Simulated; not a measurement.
# Cu: substituted relatives

What happens to the structure of Cu under Cu → Ni? Each swap replaces an element on all its sites; cell and atoms are relaxed again.

Computed with an electronic-structure code (DFT r2SCAN, scalar-relativistic, plane waves, PAW, unless a step's input says otherwise).

### 1 Starting point

The structure is hexagonal, space group P6_3/mmc (No. 194). Conventional cell: a = 2.529 Å, b = 2.529 Å, c = 8.264 Å, α = 90.00°, β = 90.00°, γ = 120.00°. Cu (site symmetry -3m) is surrounded by 12 Cu at 2.53 Å. Cu (site symmetry -6m2) has 12 Cu at 2.53 Å as nearest neighbours.

Structure file:

```
Cu
1.0
     2.52934    0.00000    0.00000
    -1.26467    2.19047    0.00000
     0.00000    0.00000    8.26394
Cu
4
Direct
  0.00000 0.00000 0.00000
  0.33333 0.66667 0.25000
  0.00000 0.00000 0.50000
  0.66667 0.33333 0.75000
```

It goes back to an entry of the Materials Project, which need not be the stable form.

This cell was relaxed beforehand with the same method: volume 11.45 Å³/atom, gap on the mesh none (metal).

### 2 Swap Cu → Ni

The start of Ni: fractional positions of relaxed Cu, cell scaled by 0.959, a guess from tabulated radii. Atoms that may carry a moment start with parallel spins.

### 3 A first look at the start (Ni)

input.yaml reads:

```yaml
crystal:
  lattice:
    - [2.4256962701, 0.0, 0.0]
    - [-1.2128481351, 2.1007145918, 0.0]
    - [0.0, 0.0, 7.9253133165]
  atoms:
    - { symbol: Ni, position: [0.0, 0.0, 0.0], spin: 2.0 }
    - { symbol: Ni, position: [0.3333333333, 0.6666666667, 0.25], spin: 2.0 }
    - { symbol: Ni, position: [0.0, 0.0, 0.5], spin: 2.0 }
    - { symbol: Ni, position: [0.6666666667, 0.3333333333, 0.75], spin: 2.0 }
basis:
  ecutwfc: 500
kpoints:
  mp_grid: { grid: [12, 12, 2] }
hamiltonian:
  xc: r2scan
scf:
  occupations: { method: gaussian, width: 0.1 }
  lower_state_search: "off"
output:
  forces: true
  stress: true
  eigenvalues: true
  populations: true
magnetization:
  spin_polarized: true
```

On the command line:

```console
$ dft run input.yaml --threads 1 --pin off --max-ram 2560MiB --backend cpu --events-out ev --progress --plain --runs-dir out
```

Output, shortened:

```text
Warning: RAYON_NUM_THREADS=1 ignored (pool sized by the plan → 1); use --threads N
[...]
Pseudopotentials: kind: paw
Pseudopotential: Ni, paw, valence charge 18, recommended cutoff 500 eV (meta_gga), Ni.paw
Functional definition: r2SCAN
[...]
Crystal: 4 atoms, lattice volume = 40.385 Å³
Basis set: ecut = 500 eV, 1031 PW (Γ), exchange–correlation on 72×72×240 points (64 copies of the dense FFT grid, shifted against one another)
Bands: 48, of which v1, the nominal top of the filled ones, is band 36 counted from 1 (35 counted from 0)
Symmetry: 24 space group operations
Space group: P63/mmc (ITA 194), of the structure as read, at distance tolerance 3.4e-5 Å
[...]
Fermi energy:    19.879925 eV
[...]
--- Forces (eV/Å), atoms counted from 1 ---
  atom   1  Ni     0.00000000     0.00000000     0.00000000
  atom   2  Ni     0.00000000    -0.00000000    -0.00000000
  atom   3  Ni     0.00000000     0.00000000     0.00000000
  atom   4  Ni    -0.00000000    -0.00000000     0.00000000
[...]
--- Stress (GPa, compression-positive) ---
        9.971777       0.000000      -0.000000
       -0.000000       9.971777       0.000000
       -0.000000       0.000000      11.163650
  P = ⅓ Tr σ = 10.3691 GPa (103.691 kbar)
--- Band table (eV; the first three rows and the last of 76) ---
[...]
--- Löwdin populations: 4 sites ---
  site symbol       q [e]    m [muB]
     0     Ni     17.7750     0.7914
     1     Ni     17.7848     0.7632
     2     Ni     17.7750     0.7914
     3     Ni     17.7848     0.7632
  spilling = 0.012227 (of n_electrons = 72.000000)
```

Wall time 71 s (1 thread of Intel Xeon at 2.50GHz (Skylake/Cascade Lake), shared host); peak memory 0.51 GiB.

Per atom:

| atom | moment in the atom's sphere (μB) | Löwdin electrons |
| --- | --- | --- |
| Ni1 | 0.81 | 17.78 |
| Ni2 | 0.78 | 17.78 |
| Ni3 | 0.81 | 17.78 |
| Ni4 | 0.78 | 17.78 |

The Löwdin counts miss 0.88 of the 72 electrons, which the atomic orbitals do not span, so they are no charges.

From the probe: pressure 10.4 GPa, largest force 0.00 eV/Å, gap on this mesh none (metal). Stress or forces are large, so a loose relaxation on a coarse mesh comes first.

### 4 A loose first relaxation (Ni)

input.yaml reads:

```yaml
crystal:
  lattice:
    - [2.4256962701, 0.0, 0.0]
    - [-1.2128481351, 2.1007145918, 0.0]
    - [0.0, 0.0, 7.9253133165]
  atoms:
    - { symbol: Ni, position: [0.0, 0.0, 0.0], spin: 0.89 }
    - { symbol: Ni, position: [0.3333333333, 0.6666666667, 0.25], spin: 0.86 }
    - { symbol: Ni, position: [0.0, 0.0, 0.5], spin: 0.89 }
    - { symbol: Ni, position: [0.6666666667, 0.3333333333, 0.75], spin: 0.86 }
basis:
  ecutwfc: 500
kpoints:
  mp_grid: { grid: [12, 12, 4] }
hamiltonian:
  xc: r2scan
scf:
  occupations: { method: gaussian, width: 0.1 }
output:
  forces: true
  stress: true
  eigenvalues: true
  populations: true
magnetization:
  spin_polarized: true
relax:
  adjacent_minimum: "off"
  f_tol: 0.05
  max_steps: 60
  cell: { stress_tol: 0.5 }
```

On the command line:

```console
$ dft run input.yaml --threads 1 --pin off --max-ram 2560MiB --backend cpu --events-out ev --progress --plain --runs-dir out
```

Output:

```text
Warning: RAYON_NUM_THREADS=1 ignored (pool sized by the plan → 1); use --threads N
Engine: dft, x86_64-unknown-linux-gnu
[... 3 set-up lines as earlier in the session ...]
  parameter k0 = 0.174
  parameter k1 = 0.065
  parameter a1 = 4.9479
  exchange = r2scan_x(k0 = k0, k1 = k1, a1 = a1)
  correlation = r2scan_c
Crystal: 4 atoms, lattice volume = 40.385 Å³
Basis set: ecut = 500 eV, 1031 PW (Γ), exchange–correlation on 72×72×240 points (64 copies of the dense FFT grid, shifted against one another)
Bands: 46, of which v1, the nominal top of the filled ones, is band 36 counted from 1 (35 counted from 0)
[... 2 set-up lines as earlier in the session ...]
Magnetic group: BNS 194.263 (UNI 1493), of the structure as read, at distance tolerance 3.4e-5 Å
k-points: 57 of 576
Non-local potential: Ni, projectors of the file, l = 0: 3, l = 1: 2, l = 2: 3, l = 3: 1
PAW form: soft (Blöchl's): semilocal exchange-correlation on the pseudo side does not see the compensation charge
PAW frozen core: Ni, regenerated for the run's functional (the file was generated under x = pbe(κ = 0.804, μ = 0.2195149727645171), c = pbe(β = 0.06672455060314922))
PAW one-centre angular grid: Ni, 590 points (default); XC on 160 Gauss nodes
Initial density: superposition of atomic densities (chi_scale 0.1, normalization cell)
Starting moments: Σ|m| = 3.5 μB on 4 of 4 sites
Initial wavefunctions: pseudopotential atomic-orbital guess
Functional: x = r2scan, c = r2scan; τ floored in thin density (d = 2e-4 eV/Å³)
iter 1 solved again at ethr=2.52e-3 eV; its pass at ethr=3.10e-3 eV (dr2=1.81e0 eV) is discarded
SCF iter   1: F=—  HF=-23377.482783 eV  |F-HF|=—  |Δ(HF+E_count)|=         —  Δρ=7.14e-2 (↑1.21e-2 ↓7.14e-2)  dr2=1.56e0  dr2_τ=2.39e-2  dr2_m=3.99e-1  M=3.504 μB ∫|m|=3.815 μB  β_m=1.00  ethr=2.52e-3  ⟨swp⟩=3.9  Hψ=28240  notcnv=0
Mixer restart at iter 1: flushing history
preconditioner: auto → Kerker (q_TF=auto, 3.004 Å⁻¹)  [metal: Δε(μ)=0.004 eV  Ē_g=10.633 eV  σ=0.100 eV  W_gap=0.03  n_scr=12 (ndim 8)  ℏωp=37.0 eV  f_vac=0.000  D(μ)=4.62/eV (n_scr^D=64)]
spin=Collinear: Kerker preconditioning applied to the charge; magnetization (m = ρ↑ − ρ↓) channel mixes plain (no charge-response kernel on spin).
SCF iter   2: F=—  HF=-23376.787458 eV  |F-HF|=—  |Δ(HF+E_count)|=   6.95e-1  Δρ=1.40e-2 (↑1.07e-2 ↓1.40e-2)  dr2=4.61e-2  dr2_τ=3.74e-3  dr2_m=3.93e-3  M=3.350 μB ∫|m|=3.844 μB  β_m=1.00  ethr=2.17e-3  ⟨swp⟩=4.6  Hψ=10618  notcnv=0  defer=31  κ⁻¹=1.0e0(r=1)
SCF iter   3: F=—  HF=-23377.555462 eV  |F-HF|=—  |Δ(HF+E_count)|=         —  Δρ=7.44e-2 (↑2.53e-2 ↓7.44e-2)  dr2=7.48e-1  dr2_τ=4.29e-3  dr2_m=8.14e-1  M=4.333 μB ∫|m|=4.928 μB  β_m=1.00  ethr=6.40e-5  ⟨swp⟩=2.1  Hψ=10994  notcnv=0  defer=350
Mixer restart at iter 3: flushing history
SCF iter   4: F=—  HF=-23381.650748 eV  |F-HF|=—  |Δ(HF+E_count)|=    4.10e0  Δρ=1.34e-1 (↑4.22e-2 ↓1.34e-1)  dr2=6.21e0  dr2_τ=1.20e-2  dr2_m=9.26e-1  M=3.026 μB ∫|m|=3.803 μB  β_m=0.99  ethr=6.94e-5  ⟨swp⟩=3.6  Hψ=13881  notcnv=0  defer=362
SCF iter   5: F=—  HF=-23380.305297 eV  |F-HF|=—  |Δ(HF+E_count)|=    1.35e0  Δρ=2.54e-2 (↑2.54e-2 ↓2.54e-2)  dr2=6.45e-1  dr2_τ=1.77e-2  dr2_m=1.60e-3  M=3.054 μB ∫|m|=3.848 μB  β_m=1.00  ethr=6.94e-5  ⟨swp⟩=4.2  Hψ=16651  notcnv=0  defer=391  κ⁻¹=1.0e0(r=1)
SCF iter   6: F=—  HF=-23380.813289 eV  |F-HF|=—  |Δ(HF+E_count)|=   5.08e-1  Δρ=1.62e-2 (↑1.18e-2 ↓1.62e-2)  dr2=2.24e-1  dr2_τ=4.64e-4  dr2_m=2.04e-3  M=3.034 μB ∫|m|=3.795 μB  β_m=1.00  ethr=6.94e-5  ⟨swp⟩=2.5  Hψ=10483  notcnv=0  defer=381  κ⁻¹=1.6e-2(r=2)
SCF iter   7: F=—  HF=-23381.017936 eV  |F-HF|=—  |Δ(HF+E_count)|=   2.05e-1  Δρ=8.39e-3 (↑4.94e-3 ↓8.39e-3)  dr2=5.26e-2  dr2_τ=1.20e-4  dr2_m=2.15e-3  M=2.986 μB ∫|m|=3.690 μB  β_m=1.00  ethr=6.94e-5  ⟨swp⟩=2.0  Hψ=10112  notcnv=0  defer=381  κ⁻¹=8.3e-4(r=3)
SCF iter   8: F=—  HF=-23381.051940 eV  |F-HF|=—  |Δ(HF+E_count)|=   3.40e-2  Δρ=3.41e-3 (↑3.41e-3 ↓3.16e-3)  dr2=6.78e-3  dr2_τ=5.22e-5  dr2_m=2.29e-4  M=2.927 μB ∫|m|=3.576 μB  β_m=1.00  ethr=6.94e-5  ⟨swp⟩=2.0  Hψ=10334  notcnv=0  defer=382  κ⁻¹=2.0e-4(r=4)
SCF iter   9: F=—  HF=-23381.056988 eV  |F-HF|=—  |Δ(HF+E_count)|=   5.05e-3  Δρ=6.11e-3 (↑2.56e-3 ↓6.11e-3)  dr2=1.49e-2  dr2_τ=2.37e-5  dr2_m=1.34e-3  M=2.903 μB ∫|m|=3.512 μB  β_m=1.00  ethr=9.42e-6  ⟨swp⟩=2.0  Hψ=10290  notcnv=0  defer=386  κ⁻¹=2.1e-5(r=5)
SCF iter  10: F=—  HF=-23381.067306 eV  |F-HF|=—  |Δ(HF+E_count)|=   1.03e-2  Δρ=9.24e-4 (↑8.66e-4 ↓9.24e-4)  dr2=7.50e-4  dr2_τ=1.89e-6  dr2_m=5.44e-6  M=2.938 μB ∫|m|=3.574 μB  β_m=1.00  ethr=9.42e-6  ⟨swp⟩=2.0  Hψ=9060  notcnv=0  defer=386  κ⁻¹=1.0e-5(r=6)
SCF iter  11: F=—  HF=-23381.061345 eV  |F-HF|=—  |Δ(HF+E_count)|=   5.96e-3  Δρ=1.70e-3 (↑6.59e-4 ↓1.70e-3)  dr2=1.07e-3  dr2_τ=1.14e-6  dr2_m=1.21e-4  M=2.955 μB ∫|m|=3.606 μB  β_m=1.00  ethr=1.04e-6  ⟨swp⟩=2.0  Hψ=9524  notcnv=0  defer=386  κ⁻¹=6.7e-6(r=7)
SCF iter  12: F=—  HF=-23381.063372 eV  |F-HF|=—  |Δ(HF+E_count)|=   2.03e-3  Δρ=1.72e-3 (↑7.39e-4 ↓1.72e-3)  dr2=1.23e-3  dr2_τ=1.14e-6  dr2_m=9.84e-5  M=2.950 μB ∫|m|=3.599 μB  β_m=1.00  ethr=1.04e-6  ⟨swp⟩=1.8  Hψ=6775  notcnv=0  defer=386  κ⁻¹=1.1e-6(r=8)
SCF iter  13: F=—  HF=-23381.067073 eV  |F-HF|=—  |Δ(HF+E_count)|=   3.70e-3  Δρ=5.65e-4 (↑3.36e-4 ↓5.65e-4)  dr2=1.79e-4  dr2_τ=2.14e-7  dr2_m=6.00e-6  M=2.933 μB ∫|m|=3.571 μB  β_m=1.00  ethr=1.04e-6  ⟨swp⟩=2.0  Hψ=9042  notcnv=0  defer=386  κ⁻¹=4.7e-6(r=8)
SCF iter  14: F=—  HF=-23381.066755 eV  |F-HF|=—  |Δ(HF+E_count)|=   3.17e-4  Δρ=4.65e-4 (↑9.45e-5 ↓4.65e-4)  dr2=6.18e-5  dr2_τ=1.01e-7  dr2_m=1.60e-5  M=2.926 μB ∫|m|=3.558 μB  β_m=1.00  ethr=2.49e-7  ⟨swp⟩=2.0  Hψ=8879  notcnv=0  defer=386  κ⁻¹=2.6e-6(r=8)
SCF iter  15: F=—  HF=-23381.067058 eV  |F-HF|=—  |Δ(HF+E_count)|=   3.03e-4  Δρ=8.91e-5 (↑4.05e-5 ↓8.91e-5)  dr2=4.49e-6  dr2_τ=1.30e-8  dr2_m=5.92e-7  M=2.930 μB ∫|m|=3.566 μB  β_m=1.00  ethr=8.59e-8  ⟨swp⟩=2.0  Hψ=8976  notcnv=0  defer=386  κ⁻¹=2.5e-6(r=8)
SCF iter  16: F=—  HF=-23381.067079 eV  |F-HF|=—  |Δ(HF+E_count)|=   2.03e-5  Δρ=3.71e-5 (↑2.40e-5 ↓3.71e-5)  dr2=8.82e-7  dr2_τ=2.88e-9  dr2_m=8.97e-8  M=2.932 μB ∫|m|=3.569 μB  β_m=1.00  ethr=6.24e-9  ⟨swp⟩=2.5  Hψ=9591  notcnv=0  defer=386  κ⁻¹=5.3e-7(r=8)
SCF iter  17: F=—  HF=-23381.067080 eV  |F-HF|=—  |Δ(HF+E_count)|=   1.29e-6  Δρ=4.14e-5 (↑2.43e-5 ↓4.14e-5)  dr2=7.77e-7  dr2_τ=3.85e-9  dr2_m=5.18e-8  M=2.932 μB ∫|m|=3.569 μB  β_m=1.00  ethr=1.22e-9  ⟨swp⟩=2.1  Hψ=9365  notcnv=0  defer=386  κ⁻¹=2.2e-6(r=8)
SCF iter  18: F=—  HF=-23381.067078 eV  |F-HF|=—  |Δ(HF+E_count)|=   1.65e-6  Δρ=2.54e-5 (↑1.45e-5 ↓2.54e-5)  dr2=1.27e-7  dr2_τ=1.60e-9  dr2_m=7.07e-8  M=2.931 μB ∫|m|=3.567 μB  β_m=1.00  ethr=1.08e-9  ⟨swp⟩=2.3  Hψ=9579  notcnv=0  defer=386  κ⁻¹=4.3e-6(r=8)
SCF iter  19: F=—  HF=-23381.067081 eV  |F-HF|=—  |Δ(HF+E_count)|=   2.62e-6  Δρ=2.00e-5 (↑8.98e-6 ↓2.00e-5)  dr2=1.52e-7  dr2_τ=4.04e-10  dr2_m=1.43e-8  M=2.931 μB ∫|m|=3.568 μB  β_m=1.00  ethr=1.76e-10  ⟨swp⟩=2.0  Hψ=9440  notcnv=0  defer=386  κ⁻¹=1.7e-6(r=8)
SCF iter  20: F=—  HF=-23381.067082 eV  |F-HF|=—  |Δ(HF+E_count)|=   1.46e-6  Δρ=9.62e-6 (↑5.46e-6 ↓9.62e-6)  dr2=1.55e-8  dr2_τ=1.90e-10  dr2_m=2.72e-9  M=2.932 μB ∫|m|=3.568 μB  β_m=1.00  ethr=1.76e-10  ⟨swp⟩=2.0  Hψ=9390  notcnv=0  defer=386  κ⁻¹=1.1e-6(r=8)
SCF iter  21: F=—  HF=-23381.067082 eV  |F-HF|=—  |Δ(HF+E_count)|=   4.84e-8  Δρ=7.57e-6 (↑4.25e-6 ↓7.57e-6)  dr2=9.81e-9  dr2_τ=1.14e-10  dr2_m=2.09e-9  M=2.932 μB ∫|m|=3.568 μB  β_m=1.00  ethr=2.16e-11  ⟨swp⟩=3.2  Hψ=11519  notcnv=0  defer=386  κ⁻¹=8.5e-7(r=8)
SCF iter  22: F=—  HF=-23381.067083 eV  |F-HF|=—  |Δ(HF+E_count)|=   1.99e-7  Δρ=1.01e-5 (↑3.65e-6 ↓1.01e-5)  dr2=4.34e-8  dr2_τ=8.52e-11  dr2_m=4.29e-9  M=2.932 μB ∫|m|=3.568 μB  β_m=1.00  ethr=1.36e-11  ⟨swp⟩=2.0  Hψ=9443  notcnv=0  defer=386  κ⁻¹=2.5e-6(r=8)
SCF iter  23: F=—  HF=-23381.067083 eV  |F-HF|=—  |Δ(HF+E_count)|=   7.97e-9  Δρ=6.47e-6 (↑2.67e-6 ↓6.47e-6)  dr2=1.50e-8  dr2_τ=5.67e-11  dr2_m=1.68e-9  M=2.932 μB ∫|m|=3.568 μB  β_m=1.00  ethr=1.36e-11  ⟨swp⟩=2.0  Hψ=9392  notcnv=0  defer=386  κ⁻¹=1.9e-5(r=8)
SCF iter  24: F=—  HF=-23381.067083 eV  |F-HF|=—  |Δ(HF+E_count)|=   9.24e-9  Δρ=3.21e-6 (↑1.55e-6 ↓3.21e-6)  dr2=2.19e-9  dr2_τ=2.93e-11  dr2_m=6.22e-10  M=2.932 μB ∫|m|=3.568 μB  β_m=1.00  ethr=1.36e-11  ⟨swp⟩=2.0  Hψ=8581  notcnv=0  defer=386  κ⁻¹=2.3e-5(r=8)
SCF iter  25: F=-23381.067083 eV  HF=-23381.067083 eV  |F-HF|=9.21e-9  |Δ(HF+E_count)|=   3.69e-8  Δρ=5.19e-6 (↑1.77e-6 ↓5.19e-6)  dr2=1.46e-8  dr2_τ=3.31e-11  dr2_m=1.29e-9  M=2.932 μB ∫|m|=3.568 μB  ethr=3.04e-12  ⟨swp⟩=8.5  Hψ=25115  notcnv=0
SCF 1 converged in 25 iterations: F = -23381.067083 eV  dr2 = 1.46e-8
relax step   1: F+E_penalty+E_count = -23381.06708262 eV  Δ(F+E_penalty+E_count) = +0.000e0 eV  max|allowed force component| = 1.388e-17 eV/Å  Δτ_max = 0.0000 Å  P = +10.371 GPa  Ω = 40.385 Å³  (25 SCF iters, dr2 threshold 1.00e-7 eV, accepted)
[... 35 lines left out ...]
relax step   2: F+E_penalty+E_count = -23381.10552490 eV  Δ(F+E_penalty+E_count) = -3.844e-2 eV  max|allowed force component| = 3.123e-17 eV/Å  Δτ_max = 0.0000 Å  P = +5.347 GPa  Ω = 41.189 Å³  energy of the carried Pulay correction = -9.476e-4 eV  (25 SCF iters, dr2 threshold 4.00e-7 eV, accepted)
[... 27 lines left out ...]
relax step   3: F+E_penalty+E_count = -23381.12055499 eV  Δ(F+E_penalty+E_count) = -1.503e-2 eV  max|allowed force component| = 3.701e-17 eV/Å  Δτ_max = 0.0000 Å  P = +0.485 GPa  Ω = 42.082 Å³  energy of the carried Pulay correction = -1.978e-3 eV  (21 SCF iters, dr2 threshold 4.00e-7 eV, accepted)
[... 17 lines left out ...]
relax step   4: F+E_penalty+E_count = -23381.12059935 eV  Δ(F+E_penalty+E_count) = -4.437e-5 eV  max|allowed force component| = 2.255e-17 eV/Å  Δτ_max = 0.0000 Å  P = -0.008 GPa  Ω = 42.181 Å³  energy of the carried Pulay correction = -2.091e-3 eV  (13 SCF iters, dr2 threshold 4.00e-7 eV, accepted)
[... 18 lines left out ...]
relax step   5: F+E_penalty+E_count = -23381.12301895 eV  Δ(F+E_penalty+E_count) = -2.420e-3 eV  max|allowed force component| = 2.602e-17 eV/Å  Δτ_max = 0.0000 Å  P = +0.045 GPa  Ω = 42.181 Å³  stress off target by 8.27e-2 GPa  SCF on the basis re-selected at this cell (its energy is not comparable with the rows above)  (14 SCF iters)
basis re-selected at this cell: Δ(F+E_penalty+E_count) = -2.420e-3 eV, ΔP = +0.053 GPa vs the last step (what re-selecting the basis moved, of the pressure what is left beyond the Pulay correction that the steps carried, after the strain that the cell walked since its last selection, with what the two solves' SCF thresholds leave and, on support functions, any second-order correction that the steps lacked; it is no measure of the basis error at this ecutwfc). This SCF's stress stands 8.27e-2 GPa from its target on what of the cell is left free (relax.cell.stress_tol is 5.00e-1 GPa) and its largest allowed force component is 2.60e-17 eV/Å (relax.f_tol is 5.00e-2 eV/Å): within both
SCF converged after 14 iterations
Stability not checked: this state was not tested for a lower state beside it, because the mixer in use, unlike msr1, does not test its closes by its own steps (another_mixer; see scf.mixing.algorithm and scf.lower_state_search)
Magnetization: 2.9739 μB (37.4869 up, 34.5131 down)
Absolute magnetization: 3.6525 μB (∫|ρ↑−ρ↓|, with the PAW one-centre terms)
Spin contamination: 0.0880 ħ² per cell (⟨S²⟩ above its minimum at these occupations)
Per-site moments (μB) at R_I (Å): [(0.8312054486361429, 1.0138840859524685), (0.7918367121470657, 1.0138840859524685), (0.831205448636143, 1.0138840859524685), (0.7918367121470662, 1.0138840859524685)]
Free energy (F): -23381.123019 eV
Harris-Foulkes:  -23381.123019 eV  (|F-HF|=2.68e-9)
Internal energy: -23381.101831 eV  (E = F + TS)
E sigma→0 (E₀):  -23381.112425 eV
Entropy (-TS):   -0.021188 eV (-5.297 meV/atom)
Fermi energy:    18.809325 eV
--- Per-component energies (eV) ---
  E_band       = -1195.172528
  E_kinetic    = 1128.761023
  E_local      = -13565.634838  (includes V_loc(G=0)·N_el)
  E_nonlocal   = 2560.564592
  E_hartree    = 5677.448778
  E_xc         = -315.750312
  E_vxc        = -468.812541  (∫ρ·V_xc dr)
  E_paw        = -6575.717158  (= ΣΔE_a)
  E_vpaw       = -2239.726689  (= ΣTr[D̂ρ^β])
  E_aug_tail   = 0.000954  (compensation charges beyond the density's cutoff)
  E_vtau       = 34.773526  (kinetic-family band-sum trace: ∫τ·v_τ [+ j·A + Jᵃ·Aᵃ] dr)
  E_ewald      = -12289.574596
  E_core_change = -1.200274  (= ΣΔE_core)
  E_smearing   = -0.021188  (= −TS)
  E_closure    = 0.000000  (closes the sum)
  Σ components = -23381.123019   (vs F -23381.123019, Δ=0.00e0)
--- Forces (eV/Å), atoms counted from 1 ---
  atom   1  Ni     0.00000000    -0.00000000     0.00000000
  atom   2  Ni    -0.00000000     0.00000000    -0.00000000
  atom   3  Ni     0.00000000     0.00000000     0.00000000
  atom   4  Ni     0.00000000     0.00000000     0.00000000
  max |Σ_I F_I| component: 1.62e-17 eV/Å
--- Stress (GPa, compression-positive) ---
        0.026077       0.000000      -0.000000
       -0.000000       0.026077      -0.000000
       -0.000000      -0.000000       0.082683
  P = ⅓ Tr σ = 0.0449 GPa (0.449 kbar)
--- Band table (eV; the first three rows and the last of 114) ---
  k-point 0 ↑: bands = ["-89.0341", "-89.0307", "-88.9269", "-88.9234", "-47.9870", "-47.8816", "-47.8529", "-47.8529", "-47.8508", "-47.8508", "-47.8465", "-47.7397", "-47.7143", "-47.7143", "-47.7121", "-47.7121", "9.0769", "11.4087", "11.4254", "13.3278", "15.4355", "15.5680", "15.7269", "15.7269", "15.8030", "15.8708", "15.8708", "15.9632", "15.9632", "16.0981", "16.0981", "16.8658", "16.8658", "17.2209", "17.2209", "17.2972", "17.2972", "17.6890", "17.6890", "18.2170", "24.5957", "33.7486", "33.7635", "42.0444", "42.7109", "43.5777"]
[... 3 lines left out ...]
--- Relaxed structure (4 steps of the walk, 4 accepted, 1 SCFs on fresh bases) ---
  F+E_penalty+E_count = -23381.12301895 eV   max|allowed force component| = 2.602e-17 eV/Å   (the final SCF, on the basis selected at the relaxed cell)
  cell:  # Å, volume = 42.1814 Å³
    - [2.4579008144302263, 2.9250758214286515e-11, 4.538883268912797e-35]
    - [-1.2289504072404451, 2.128604545264412, 2.13152876579566e-34]
    - [-1.4829586232104948e-34, 8.897751739262968e-34, 8.06234671453425]
  atoms:
    - { symbol: Ni, position: [-4.976025328614861e-35, -2.6739927894007526e-35, 9.967204730038728e-37] }
    - { symbol: Ni, position: [0.3333333333333333, 0.6666666666666667, 0.25] }
    - { symbol: Ni, position: [-4.897519334712721e-34, -2.673992788796124e-35, 0.5] }
    - { symbol: Ni, position: [0.6666666666666667, 0.33333333333333337, 0.75] }
--- Löwdin populations: 4 sites ---
  site symbol       q [e]    m [muB]
     0     Ni     17.7706     0.8154
     1     Ni     17.7869     0.7748
     2     Ni     17.7706     0.8154
     3     Ni     17.7869     0.7748
  spilling = 0.012293 (of n_electrons = 72.000000)
```

Run time: 7.9 min. Hardware: 1 thread of Intel Xeon at 2.50GHz (Skylake/Cascade Lake), shared host; peak memory 0.63 GiB.

Step by step:

| step | energy from step 1 (eV/cell) | largest force component (eV/Å) | pressure (GPa) | volume (Å³) |
| --- | --- | --- | --- | --- |
| 1 | 0.0000 | 0.0000 | 10.37 | 40.38 |
| 2 | -0.0384 | 0.0000 | 5.35 | 41.19 |
| 3 | -0.0535 | 0.0000 | 0.48 | 42.08 |
| 4 | -0.0535 | 0.0000 | -0.01 | 42.18 |
| 5 | -0.0559 | 0.0000 | 0.04 | 42.18 |

Step 1 is the start. Step 5 repeats the geometry before it on a plane-wave basis chosen anew for that cell, so its energy need not be comparable with the rows above.

|  | before | after | change |
| --- | --- | --- | --- |
| a (Å) | 2.426 | 2.458 | +1.3 % |
| b (Å) | 2.426 | 2.458 | +1.3 % |
| c (Å) | 7.925 | 8.062 | +1.7 % |
| volume (Å³/atom) | 10.10 | 10.55 | +4.4 % |
| shortest distance (Å) | 2.426 | 2.458 | +1.3 % |
| space group (0.01 Å) | P6_3/mmc | P6_3/mmc | same |

The run keeps the 24 symmetry operations of the start, so it could not have lowered the symmetry.

By site:

| atom | moment in the atom's sphere (μB) | Löwdin electrons |
| --- | --- | --- |
| Ni1 | 0.83 | 17.77 |
| Ni2 | 0.79 | 17.79 |
| Ni3 | 0.83 | 17.77 |
| Ni4 | 0.79 | 17.79 |

The Löwdin counts miss 0.89 of the 72 electrons, which the atomic orbitals do not span, so they are no charges.

(Part 1 of 2 ends here.)
